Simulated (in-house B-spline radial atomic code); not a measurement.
**Pu⁵⁰⁺: excited configurations**

How much energy does it take to promote electrons of Pu⁵⁰⁺ to other shells? Each configuration is solved by itself and compared with the reference.

Method: Dirac-Hartree-Fock, average of configuration, Fermi nucleus, basis-set limit. Code: in-house B-spline radial atomic code version 1.

## Step 1: The atom as given

```
element       : plutonium (Z = 94)
charge        : +50
electrons     : 44
configuration : [Kr] 4d8
Hamiltonian   : Dirac-Coulomb
nucleus       : Fermi, rms radius 5.895 fm
```

Outer shells as boxes (Hund's rule):

[Kr] 4d8
```
[Kr] core
4d [↑↓][↑↓][↑↓][↑ ][↑ ]
```

The boxes draw the filling by Hund's rule, which heavy ions in jj coupling don't follow; these runs average over all states of the configuration.

Input settings:

```ini
Z = 94
electrons = 44.0
configuration = [Kr] 4d8
hamiltonian = dirac
method = hf
spin_polarised = False
nucleus = fermi
rms_radius = 5.8948
mass_number = 244
atomic_mass = 244.064204401
speed_of_light = 137.035999084
```

From the earlier run of the reference: total energy -27916.242054 hartree. Levels, eight at most:

| orbital | occupation | energy (eV) | <r> (bohr) |
| --- | --- | --- | --- |
| 3p3/2 | 4 | -7030.48 | 0.1504 |
| 3d3/2 | 4 | -6448.58 | 0.1297 |
| 3d5/2 | 6 | -6245.44 | 0.1349 |
| 4s1/2 | 2 | -3750.85 | 0.2896 |
| 4p1/2 | 2 | -3576.60 | 0.2854 |
| 4p3/2 | 4 | -3254.08 | 0.3126 |
| 4d3/2 | 3.2 | -2988.80 | 0.3008 |
| 4d5/2 | 4.8 | -2925.12 | 0.3085 |

## Step 2: [Kr] 4d7 6d1

Input settings:

```ini
Z = 94
electrons = 44.0
configuration = [Kr] 4d7 6d1
hamiltonian = dirac
method = hf
spin_polarised = False
nucleus = fermi
rms_radius = 5.8948
mass_number = 244
atomic_mass = 244.064204401
speed_of_light = 137.035999084
```

## Step 3: Configuration [Ar] 3d9 4s2 4p6 4d8 5g1

Changes to the settings of step 2:

```diff
@@ -2,3 +2,3 @@
 electrons = 44.0
-configuration = [Kr] 4d7 6d1
+configuration = [Ar] 3d9 4s2 4p6 4d8 5g1
 hamiltonian = dirac
```

## Step 4: [Ar] 3d10 4s2 4p5 4d8 7p1

Changes to the settings of step 3:

```diff
@@ -2,3 +2,3 @@
 electrons = 44.0
-configuration = [Ar] 3d9 4s2 4p6 4d8 5g1
+configuration = [Ar] 3d10 4s2 4p5 4d8 7p1
 hamiltonian = dirac
```

## Step 5: Run with [Ar] 3d10 4s2 4p5 4d9

Changes to the settings of step 4:

```diff
@@ -2,3 +2,3 @@
 electrons = 44.0
-configuration = [Ar] 3d10 4s2 4p5 4d8 7p1
+configuration = [Ar] 3d10 4s2 4p5 4d9
 hamiltonian = dirac
```

## Step 6: [Ar] 3d9 4s2 4p6 4d8 7d1

Changes to the settings of step 5:

```diff
@@ -2,3 +2,3 @@
 electrons = 44.0
-configuration = [Ar] 3d10 4s2 4p5 4d9
+configuration = [Ar] 3d9 4s2 4p6 4d8 7d1
 hamiltonian = dirac
```

Before running: How far above the reference does each configuration lie (order and size, in eV)?

As calculated:

| net move | configuration | energy above the reference (eV) | with Breit, QED, recoil (eV) | largest <r> (bohr) |
| --- | --- | --- | --- | --- |
| 4p → 4d | [Ar] 3d10 4s2 4p5 4d9 | 413.46 | 410.47 | 0.312 |
| 4d → 6d | [Kr] 4d7 6d1 | 1792.29 | 1790.58 | 0.851 |
| 4p → 7p | [Ar] 3d10 4s2 4p5 4d8 7p1 | 2473.96 | 2469.40 | 1.18 |
| 3d → 5g | [Ar] 3d9 4s2 4p6 4d8 5g1 | 4847.27 | 4839.21 | 0.502 |
| 3d → 7d | [Ar] 3d9 4s2 4p6 4d8 7d1 | 5485.80 | 5478.12 | 1.20 |

Quantum defects of the promoted electron, δ = n − ζ/√(−2ε) with ζ = 51 and ε its orbital energy in hartree:

| promotion | δ |
| --- | --- |
| 4d → 6d | 0.469 |
| 4p → 7p | 0.680 |
| 3d → 5g | 0.092 |
| 3d → 7d | 0.471 |

**Reading.** At the bottom stands 4p → 4d (413.46 eV), at the top 3d → 7d (5485.80 eV). 2 of them lie more than 2 % above the ionisation threshold that Koopmans' theorem gives (2925.12 eV), where such states can decay by emitting an electron. Of those tabulated, the defect is largest for 7p (0.68) and least for 5g (0.09). Two partly filled shells share a symmetry and can mix in the average, which may lower the energy, for: 4d → 6d; 4p → 7p; 3d → 5g; 3d → 7d. These are averages over configurations, without correlation, not spectroscopic levels.

Cost: 6 timed runs behind this took 0.43 to 0.69 s of wall time each (median 0.54 s), on one thread (processor not recorded).
